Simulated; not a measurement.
# EuCl2 (Pnma): which magnetic order lies lowest

Which of a few magnetic orders of EuCl2 (Pnma) is lowest at one geometry?

Computed with an electronic-structure code (DFT PBE+U (U_eff = 6 eV on Eu 4f), scalar-relativistic, plane waves, PAW, unless a step's input says otherwise).

## (1) The structure to begin with

It takes space group Pnma (No. 62, orthorhombic). The conventional cell has a = 7.580 Å, b = 4.605 Å, c = 9.113 Å, α = 90.00°, β = 90.00°, γ = 90.00°. Around Eu (site symmetry m) lie 7 Cl at 2.97 to 3.06 Å. Around Cl (site symmetry m) lie 3 Eu at 2.97 to 3.06 Å. Cl (site symmetry m) has 4 Eu at 2.98 to 3.02 Å as nearest neighbours.

As a file:

```
CELL_PARAMETERS angstrom
7.58031 0.00000 0.00000
0.00000 4.60480 0.00000
0.00000 0.00000 9.11274
ATOMIC_POSITIONS crystal
Eu 0.24351 0.25000 0.89529
Eu 0.75649 0.75000 0.10471
Eu 0.74351 0.25000 0.60471
Eu 0.25649 0.75000 0.39529
Cl 0.01381 0.25000 0.15984
Cl 0.98619 0.75000 0.84016
Cl 0.51381 0.25000 0.34016
Cl 0.48619 0.75000 0.65984
Cl 0.35947 0.75000 0.07963
Cl 0.64053 0.25000 0.92037
Cl 0.85947 0.75000 0.42037
Cl 0.14053 0.25000 0.57963
```

An earlier run at PBE+U (U_eff = 6 eV on Eu 4f) left this cell at 26.507 Å³/atom and -0.01 GPa (4×4×2 mesh).

## (2) Coarse mesh, to find the state of the open shells

Input file input.yaml:

```yaml
crystal:
  lattice:
    - [7.5803086194, 0.0, 0.0]
    - [0.0, 4.6048045549, 0.0]
    - [0.0, 0.0, 9.112738062]
  atoms:
    - { symbol: Eu, position: [0.2435137931, 0.25, 0.8952877954], spin: 7.0 }
    - { symbol: Eu, position: [0.7564862069, 0.75, 0.1047122046], spin: -7.0 }
    - { symbol: Eu, position: [0.7435137931, 0.25, 0.6047122046], spin: 7.0 }
    - { symbol: Eu, position: [0.2564862069, 0.75, 0.3952877954], spin: -7.0 }
    - { symbol: Cl, position: [0.0138126304, 0.25, 0.1598355479] }
    - { symbol: Cl, position: [0.9861873696, 0.75, 0.8401644521] }
    - { symbol: Cl, position: [0.5138126304, 0.25, 0.3401644521] }
    - { symbol: Cl, position: [0.4861873696, 0.75, 0.6598355479] }
    - { symbol: Cl, position: [0.3594714184, 0.75, 0.0796265347] }
    - { symbol: Cl, position: [0.6405285816, 0.25, 0.9203734653] }
    - { symbol: Cl, position: [0.8594714184, 0.75, 0.4203734653] }
    - { symbol: Cl, position: [0.1405285816, 0.25, 0.5796265347] }
basis:
  ecutwfc: 420
  ecutrho_ratio: 4
kpoints:
  mp_grid: { grid: [2, 3, 2] }
hamiltonian:
  xc: pbe
  hubbard: { sites: [{ species: Eu, l: f, u_eff: 6.0 }] }
scf:
  occupations: { method: gaussian, width: 0.05 }
output:
  forces: true
  stress: true
  eigenvalues: true
  populations: true
  hubbard: { sites: [{ species: Eu, l: f }] }
magnetization:
  spin_polarized: true
```

Launch:

```bash
> dft run input.yaml --threads 8 --pin off --max-ram 22528MiB --backend cpu --events-out ev --progress --plain --runs-dir out
```

The program printed:

```text
Warning: RAYON_NUM_THREADS=8 ignored (pool sized by the plan → 8); use --threads N
Eu: projections on atomic orbitals take those of the free atom [Kr 4d10] 4f7 5s2 5p6 5d0 6s2, of charge +0.00 (hamiltonian.pseudopotentials.projection_atoms); the dataset's partial waves leave at most 1.0e-3 of an orbital's norm unspanned inside its sphere
Cl: projections on atomic orbitals take those of the free atom [Ne] 3s2 3p5, of charge +0.00 (hamiltonian.pseudopotentials.projection_atoms); the dataset's partial waves leave at most 2.1e-7 of an orbital's norm unspanned inside its sphere
Engine: dft, x86_64-unknown-linux-gnu
Pseudopotentials: kind: paw
Pseudopotential: Eu, paw, valence charge 17, recommended cutoff 420 eV (normal), Eu.paw
Pseudopotential: Cl, paw, valence charge 7, recommended cutoff 420 eV (normal), Cl.paw
Functional definition: PBE
  parameter kappa = 0.804
  parameter beta = 0.06672455060314922
  exchange = pbe_x(kappa = kappa, mu = beta*pi^2/3)
  correlation = pbe_c(beta = beta)
Crystal: 12 atoms, lattice volume = 318.088 Å³
Basis set: ecut = 420 eV, 6217 PW (Γ), exchange–correlation on 108×64×128 points (8 copies of the dense FFT grid, shifted against one another)
Bands: 94, of which v1, the nominal top of the filled ones, is band 62 counted from 1 (61 counted from 0)
Symmetry: 4 space group operations
Space group: Pmc21 (ITA 26), of the structure as read, at distance tolerance 6.8e-5 Å
Magnetic group: BNS 62.443 (UNI 541), of the structure as read, at distance tolerance 6.8e-5 Å
k-points: 8 of 12
Non-local potential: Eu, projectors of the file, l = 0: 3, l = 1: 2, l = 2: 2, l = 3: 3
Non-local potential: Cl, projectors of the file, l = 0: 2, l = 1: 2, l = 2: 2
PAW form: soft (Blöchl's): semilocal exchange-correlation on the pseudo side does not see the compensation charge
PAW one-centre angular grid: Eu, 590 points (default); XC on 64 Gauss nodes
PAW one-centre angular grid: Cl, 110 points (default); XC on 64 Gauss nodes
Initial density: superposition of atomic densities (chi_scale 0.1, normalization cell)
Starting magnetic order: antiferromagnet; an inversion exchanges its spin sublattices: spin-degenerate at every k-point
Initial wavefunctions: pseudopotential atomic-orbital guess
Functional: x = pbe(κ = 0.804, μ = 0.2195149727645171), c = pbe(β = 0.06672455060314922)
SCF iter   1: F=—  HF=-43720.759429 eV  |F-HF|=—  |Δ(HF+E_count)|=         —  Δρ=4.53e-2 (↑4.53e-2 ↓4.53e-2)  dr2=1.17e1  dr2_m=2.82e0  M=0.000 μB ∫|m|=28.125 μB  β_m=0.30  ethr=3.10e-3  ⟨swp⟩=6.2  Hψ=6243  notcnv=0  defer=2
preconditioner: auto → Resta (q_TF=auto, 2.332 Å⁻¹)  ε∞=3.6  [insulator: Δε(μ)=5.280 eV  Ē_g=13.781 eV  σ=0.050 eV  W_gap=1.00  n_scr=72 (ndim 8)  ℏωp=22.4 eV  f_vac=0.000  D(μ)=0.00/eV (n_scr^D=0)  ε∞_Penn≈3.6]
spin=Collinear: Resta preconditioning applied to the charge; magnetization (m = ρ↑ − ρ↓) channel mixes plain (no charge-response kernel on spin).
SCF iter   2: F=—  HF=-43723.672097 eV  |F-HF|=—  |Δ(HF+E_count)|=    2.91e0  Δρ=2.59e-2 (↑2.59e-2 ↓2.59e-2)  dr2=3.70e0  dr2_m=1.04e0  M=-0.000 μB ∫|m|=28.177 μB  β_m=0.44  ethr=3.10e-3  ⟨swp⟩=2.0  Hψ=3216  notcnv=0
SCF iter   3: F=—  HF=-43728.680112 eV  |F-HF|=—  |Δ(HF+E_count)|=    5.01e0  Δρ=9.42e-3 (↑9.42e-3 ↓9.42e-3)  dr2=5.42e-1  dr2_m=1.34e-1  M=-0.000 μB ∫|m|=28.273 μB  β_m=0.64  ethr=2.98e-3  ⟨swp⟩=6.8  Hψ=3613  notcnv=0  defer=4
SCF iter   4: F=—  HF=-43729.941929 eV  |F-HF|=—  |Δ(HF+E_count)|=    1.26e0  Δρ=1.49e-3 (↑1.48e-3 ↓1.49e-3)  dr2=2.26e-2  dr2_m=8.72e-4  M=0.000 μB ∫|m|=28.313 μB  β_m=0.73  ethr=4.37e-4  ⟨swp⟩=5.6  Hψ=4127  notcnv=0  defer=4
SCF iter   5: F=—  HF=-43729.967380 eV  |F-HF|=—  |Δ(HF+E_count)|=   2.55e-2  Δρ=5.73e-4 (↑5.73e-4 ↓5.70e-4)  dr2=4.43e-3  dr2_m=4.00e-5  M=0.000 μB ∫|m|=28.309 μB  β_m=0.86  ethr=1.82e-5  ⟨swp⟩=6.6  Hψ=3151  notcnv=0  defer=10
SCF iter   6: F=—  HF=-43729.974758 eV  |F-HF|=—  |Δ(HF+E_count)|=   7.38e-3  Δρ=9.95e-5 (↑9.67e-5 ↓9.95e-5)  dr2=1.74e-4  dr2_m=1.99e-6  M=0.000 μB ∫|m|=28.309 μB  β_m=0.88  ethr=3.58e-6  ⟨swp⟩=3.3  Hψ=3006  notcnv=0  defer=3
SCF iter   7: F=—  HF=-43729.975022 eV  |F-HF|=—  |Δ(HF+E_count)|=   2.64e-4  Δρ=5.45e-5 (↑3.43e-5 ↓5.45e-5)  dr2=1.75e-5  dr2_m=1.23e-6  M=-0.000 μB ∫|m|=28.309 μB  β_m=0.94  ethr=1.40e-7  ⟨swp⟩=3.0  Hψ=2701  notcnv=0  defer=1
Initial density: handed on by an earlier stage of this run
iter 1 solved again at ethr=1.70e-8 eV; its pass at ethr=8.06e-7 eV (dr2=2.11e-5 eV) is discarded
SCF iter   1: F=—  HF=-43729.975022 eV  |F-HF|=—  |Δ(HF+E_count)|=         —  Δρ=5.29e-5 (↑3.37e-5 ↓5.29e-5)  dr2=1.68e-5  dr2_m=1.10e-6  M=0.000 μB ∫|m|=28.309 μB  ethr=1.70e-8  ⟨swp⟩=6.2  Hψ=12464  notcnv=0  defer=6
preconditioner: auto → Resta (q_TF=auto, 2.332 Å⁻¹)  ε∞=3.8  [insulator: Δε(μ)=4.166 eV  Ē_g=13.372 eV  σ=0.050 eV  W_gap=1.00  n_scr=72 (ndim 8)  ℏωp=22.4 eV  f_vac=0.013  D(μ)=0.00/eV (n_scr^D=0)  ε∞_Penn≈3.8]
spin=Collinear: Resta preconditioning applied to the charge; magnetization (m = ρ↑ − ρ↓) channel mixes plain (no charge-response kernel on spin).
SCF iter   2: F=—  HF=-43729.975057 eV  |F-HF|=—  |Δ(HF+E_count)|=         —  Δρ=5.16e-5 (↑1.70e-5 ↓5.16e-5)  dr2=1.29e-5  dr2_m=1.34e-6  M=0.000 μB ∫|m|=28.309 μB  β_m=0.30  ethr=1.36e-8  ⟨swp⟩=2.3  Hψ=2700  notcnv=0
Mixer restart at iter 2: flushing history
SCF iter   3: F=—  HF=-43729.975051 eV  |F-HF|=—  |Δ(HF+E_count)|=   5.90e-6  Δρ=1.54e-5 (↑8.50e-6 ↓1.54e-5)  dr2=2.16e-6  dr2_m=7.99e-8  M=0.000 μB ∫|m|=28.309 μB  β_m=0.36  ethr=1.04e-8  ⟨swp⟩=2.0  Hψ=2192  notcnv=0
SCF iter   4: F=—  HF=-43729.975050 eV  |F-HF|=—  |Δ(HF+E_count)|=   5.69e-7  Δρ=3.44e-6 (↑3.44e-6 ↓2.93e-6)  dr2=2.17e-7  dr2_m=4.17e-9  M=0.000 μB ∫|m|=28.309 μB  β_m=0.58  ethr=1.74e-9  ⟨swp⟩=2.0  Hψ=2195  notcnv=0
SCF iter   5: F=-43729.975050 eV  HF=-43729.975050 eV  |F-HF|=2.96e-8  |Δ(HF+E_count)|=   1.03e-7  Δρ=1.38e-6 (↑1.04e-6 ↓1.38e-6)  dr2=1.41e-8  dr2_m=1.00e-9  M=0.000 μB ∫|m|=28.309 μB  ethr=8.06e-11  ⟨swp⟩=9.8  Hψ=7956  notcnv=0
SCF 1 converged in 5 iterations: F = -43729.975050 eV  dr2 = 1.41e-8
SCF converged after 12 iterations (7 of them in the search for the orbital order of the open f shells)
Magnetization: 0.0000 μB (62.0000 up, 62.0000 down)
Absolute magnetization: 28.3086 μB (∫|ρ↑−ρ↓|, with the PAW one-centre terms)
Spin contamination: 14.0259 ħ² per cell (⟨S²⟩ above its minimum at these occupations)
Per-site moments (μB) at R_I (Å): [(6.88960923756754, 1.226695795146504), (-6.889607948637276, 1.2266957951465038), (6.88960923756754, 1.226695795146504), (-6.889607948637269, 1.226695795146504), (0.005582587505742614, 1.226695795146504), (-0.005582480765357956, 1.2266957951465038), (0.005582587505742824, 1.226695795146504), (-0.0055824807653595794, 1.226695795146504), (0.0004498617880220065, 1.2294923978389802), (-0.0004499976953388913, 1.2294923978389798), (0.0004498617880184283, 1.2294923978389802), (-0.0004499976953416349, 1.2294923978389805)]
Free energy (F): -43729.975050 eV
Harris-Foulkes:  -43729.975050 eV  (|F-HF|=2.96e-8)
Internal energy: -43729.975050 eV  (E = F + TS)
E sigma→0 (E₀):  -43729.975050 eV
Fermi energy:    7.925028 eV
--- Per-component energies (eV) ---
  E_band       = -302.331511
  E_kinetic    = 2682.712551
  E_local      = -10443.906286  (includes V_loc(G=0)·N_el)
  E_nonlocal   = 2165.422045
  E_hartree    = 4028.471164
  E_xc         = -1562.999500
  E_vxc        = -1783.945260  (∫ρ·V_xc dr)
  E_hubbard    = 0.251260  (on-site DFT+U / exact-exchange correction)
  E_vhub       = -83.563845  (the Hubbard potential's part of the band-sum identity)
  E_paw        = -30849.867502  (= ΣΔE_a)
  E_vpaw       = -895.991506  (= ΣTr[D̂ρ^β])
  E_aug_tail   = 0.000722  (compensation charges beyond the density's cutoff)
  E_ewald      = -9750.059504
  E_smearing   = -0.000000  (= −TS)
  E_closure    = 0.000000  (closes the sum)
  Σ components = -43729.975050   (vs F -43729.975050, Δ=0.00e0)
--- Forces (eV/Å), atoms counted from 1 ---
  atom   1  Eu     0.00259600    -0.00000000     0.00145810
  atom   2  Eu    -0.00259832     0.00000000    -0.00145646
  atom   3  Eu     0.00259600    -0.00000000    -0.00145810
  atom   4  Eu    -0.00259832     0.00000000     0.00145646
  atom   5  Cl    -0.00546560     0.00000000     0.00578028
  atom   6  Cl     0.00547477    -0.00000000    -0.00578139
  atom   7  Cl    -0.00546560     0.00000000    -0.00578028
  atom   8  Cl     0.00547477    -0.00000000     0.00578139
  atom   9  Cl     0.00268497    -0.00000000     0.00310657
  atom  10  Cl    -0.00269093     0.00000000    -0.00311272
  atom  11  Cl     0.00268497    -0.00000000    -0.00310657
  atom  12  Cl    -0.00269093     0.00000000     0.00311272
  max |Σ_I F_I| component: 1.78e-6 eV/Å
--- Stress (GPa, compression-positive) ---
       -0.028739       0.000000      -0.000000
        0.000000       0.021218      -0.000000
       -0.000000      -0.000000       0.001200
  P = ⅓ Tr σ = -0.0021 GPa (-0.021 kbar)
--- Band table (eV; the first three rows and the last of 16) ---
  k-point 0 ↑: bands = ["-32.9446", "-32.9434", "-29.7920", "-29.7902", "-11.9186", "-11.8883", "-11.8653", "-11.8454", "-11.8075", "-11.8015", "-9.7789", "-9.6867", "-9.6167", "-9.5781", "-9.4643", "-9.4547", "-8.4716", "-7.9801", "-7.8851", "-7.7387", "-7.7043", "-7.6880", "-7.5913", "-7.5574", "2.5222", "2.5657", "2.6041", "2.7549", "3.0434", "3.0498", "3.0759", "3.1243", "3.2280", "3.2444", "3.3682", "3.5314", "3.5692", "3.8437", "3.9003", "3.9106", "3.9277", "4.0033", "4.1080", "4.4012", "4.4034", "4.6142", "4.6750", "4.7254", "5.6463", "5.6474", "5.6478", "5.6588", "5.6867", "5.6932", "5.7076", "5.7256", "5.7296", "5.7368", "5.7402", "5.7552", "5.8072", "5.8126", "10.0049", "10.0467", "10.1985", "10.7361", "10.9112", "10.9746", "11.4943", "11.5677", "11.6479", "11.7607", "11.7790", "11.9041", "11.9346", "12.3274", "12.3925", "12.4428", "12.4925", "12.6219", "12.6859", "13.0739", "13.4583", "13.5572", "13.5643", "13.6830", "14.6456", "14.7220", "15.3133", "15.4540", "15.5324", "15.6136", "15.6423", "15.6614"]
  k-point 1 ↑: bands = ["-32.9446", "-32.9434", "-29.7919", "-29.7902", "-11.9170", "-11.8852", "-11.8663", "-11.8467", "-11.8075", "-11.8016", "-9.7961", "-9.6864", "-9.6348", "-9.5792", "-9.4643", "-9.4547", "-8.2729", "-8.1150", "-7.8765", "-7.8496", "-7.6947", "-7.6325", "-7.5928", "-7.5513", "2.3818", "2.4032", "2.7360", "2.7536", "3.0500", "3.0744", "3.1412", "3.1669", "3.3845", "3.3890", "3.4193", "3.4285", "3.7121", "3.7544", "3.9170", "3.9245", "3.9655", "3.9877", "4.2397", "4.2437", "4.4117", "4.4878", "4.5464", "4.5721", "5.6401", "5.6433", "5.6525", "5.6613", "5.6875", "5.6882", "5.6997", "5.7223", "5.7236", "5.7414", "5.7564", "5.7655", "5.8000", "5.8232", "10.2633", "10.4574", "10.5532", "10.8724", "10.8838", "10.9895", "11.0615", "11.1838", "11.2242", "11.4275", "11.7098", "12.0830", "12.2963", "12.3077", "12.3139", "12.3231", "12.5341", "12.5563", "12.8761", "13.0500", "13.2341", "13.2709", "13.5243", "13.5697", "14.8856", "14.9150", "15.0937", "15.2138", "15.5020", "15.6076", "15.9149", "16.0054"]
  k-point 2 ↑: bands = ["-32.9436", "-32.9424", "-29.7904", "-29.7887", "-11.9075", "-11.8925", "-11.8851", "-11.8704", "-11.8459", "-11.8206", "-9.7474", "-9.7018", "-9.6706", "-9.6354", "-9.5554", "-9.5100", "-8.1120", "-7.9045", "-7.8351", "-7.8019", "-7.6966", "-7.6723", "-7.6614", "-7.6365", "2.2865", "2.5747", "2.6003", "2.6377", "2.7368", "2.8325", "2.8769", "3.1547", "3.1807", "3.4648", "3.5383", "3.6345", "3.7504", "3.8225", "3.9804", "4.1273", "4.1412", "4.1842", "4.2030", "4.2598", "4.2637", "4.3757", "4.4605", "4.5150", "5.6216", "5.6397", "5.6401", "5.6473", "5.6620", "5.6692", "5.6853", "5.7024", "5.7103", "5.7151", "5.7452", "5.7732", "5.7852", "5.8062", "10.5324", "10.5780", "11.0716", "11.1668", "11.1707", "11.5321", "11.5592", "11.6419", "11.8700", "11.8793", "12.0355", "12.0605", "12.0752", "12.4210", "12.5199", "12.5642", "12.6929", "12.7346", "12.9750", "13.1991", "13.4372", "13.8238", "13.8965", "14.2058", "14.7191", "15.0246", "15.1473", "15.1947", "15.3201", "15.8079", "15.8735", "15.9182"]
  k-point 7 ↓: bands = ["-32.9429", "-32.9429", "-29.7896", "-29.7896", "-11.9015", "-11.9015", "-11.8859", "-11.8859", "-11.8266", "-11.8266", "-9.7134", "-9.7134", "-9.6748", "-9.6748", "-9.5210", "-9.5210", "-7.9335", "-7.9335", "-7.8738", "-7.8738", "-7.6981", "-7.6981", "-7.6502", "-7.6502", "2.4313", "2.4313", "2.5476", "2.5476", "2.7323", "2.7323", "2.9534", "2.9534", "3.2722", "3.2722", "3.5678", "3.5678", "3.8521", "3.8521", "3.9943", "3.9943", "4.1591", "4.1591", "4.2569", "4.2569", "4.4883", "4.4883", "4.5763", "4.5763", "5.6378", "5.6378", "5.6543", "5.6543", "5.6658", "5.6658", "5.6781", "5.6781", "5.7124", "5.7124", "5.7627", "5.7627", "5.7964", "5.7964", "10.6643", "10.6643", "11.1674", "11.1674", "11.4483", "11.4483", "11.7177", "11.7177", "11.9193", "11.9193", "11.9597", "11.9597", "12.3597", "12.3597", "12.6760", "12.6760", "12.9202", "12.9202", "13.0760", "13.0760", "13.5024", "13.5024", "13.7980", "13.7980", "14.4383", "14.4383", "14.7596", "14.7596", "15.3236", "15.3236", "15.5486", "15.5486"]
Occupation matrices written to <dir>
--- Löwdin populations: 12 sites ---
  site symbol       q [e]    m [muB]
     0     Eu     16.4289     7.0399
     1     Eu     16.4289    -7.0399
     2     Eu     16.4289     7.0399
     3     Eu     16.4289    -7.0399
     4     Cl      7.2913     0.0066
     5     Cl      7.2913    -0.0066
     6     Cl      7.2913     0.0066
     7     Cl      7.2913    -0.0066
     8     Cl      7.2336     0.0006
     9     Cl      7.2336    -0.0006
    10     Cl      7.2336     0.0006
    11     Cl      7.2336    -0.0006
  spilling = 0.001490 (of n_electrons = 124.000000)
--- Occupation matrices: 4 shells (run DFT+U table (all-electron-ortho-atomic); ε = 2.86e-4) ---
  Eu0 f_4F: site group Cs (m)
  Eu0 f_4F up     Tr n = 6.9923  λ = 0.998 0.999 0.999 0.999 0.999 0.999 0.999  [xz2 0.63 A'(1.00) | z3 0.37 A'(1.00) | 5× yz2 0.20 A''(0.60)]
  Eu0 f_4F dn     Tr n = 0.0133  λ = 0.001 0.001 0.002 0.002 0.002 0.003 0.003  [2× y(3x2-y2) 0.29 A'(0.50) | 3× xyz 0.33 A''(0.67) | xz2 0.78 A'(1.00) | x(x2-3y2) 0.50 A'(1.00)]
  Eu1 f_4F: site group Cs (m)
  Eu1 f_4F up     Tr n = 0.0133  λ = 0.001 0.001 0.002 0.002 0.002 0.003 0.003  [2× y(3x2-y2) 0.29 A'(0.50) | 3× xyz 0.33 A''(0.67) | xz2 0.78 A'(1.00) | x(x2-3y2) 0.50 A'(1.00)]
  Eu1 f_4F dn     Tr n = 6.9923  λ = 0.998 0.999 0.999 0.999 0.999 0.999 0.999  [xz2 0.63 A'(1.00) | z3 0.37 A'(1.00) | 5× yz2 0.20 A''(0.60)]
  Eu2 f_4F: site group Cs (m)
  Eu2 f_4F up     Tr n = 6.9923  λ = 0.998 0.999 0.999 0.999 0.999 0.999 0.999  [xz2 0.63 A'(1.00) | z3 0.37 A'(1.00) | 5× yz2 0.20 A''(0.60)]
  Eu2 f_4F dn     Tr n = 0.0133  λ = 0.001 0.001 0.002 0.002 0.002 0.003 0.003  [2× y(3x2-y2) 0.29 A'(0.50) | 3× xyz 0.33 A''(0.67) | xz2 0.78 A'(1.00) | x(x2-3y2) 0.50 A'(1.00)]
  Eu3 f_4F: site group Cs (m)
  Eu3 f_4F up     Tr n = 0.0133  λ = 0.001 0.001 0.002 0.002 0.002 0.003 0.003  [2× y(3x2-y2) 0.29 A'(0.50) | 3× xyz 0.33 A''(0.67) | xz2 0.78 A'(1.00) | x(x2-3y2) 0.50 A'(1.00)]
  Eu3 f_4F dn     Tr n = 6.9923  λ = 0.998 0.999 0.999 0.999 0.999 0.999 0.999  [xz2 0.63 A'(1.00) | z3 0.37 A'(1.00) | 5× yz2 0.20 A''(0.60)]
  Tr n, λ and their labels are of the run-group-symmetrised matrices; stabiliser: 8 of 16 elements of G0×{1,Θ} (closed), max defect 7.8e-8 at τ = 6.1e-5
```

It took 21 s on 8 threads of Intel Xeon at 2.70GHz, shared host; peak memory 1.6 GiB.

This gives: volume 26.507 Å³/atom, pressure 0.00 GPa, gap on the mesh 4.16 eV, moments in the atoms' spheres Eu 6.89, -6.89 μB.

(Part 1 of 4 ends here.)
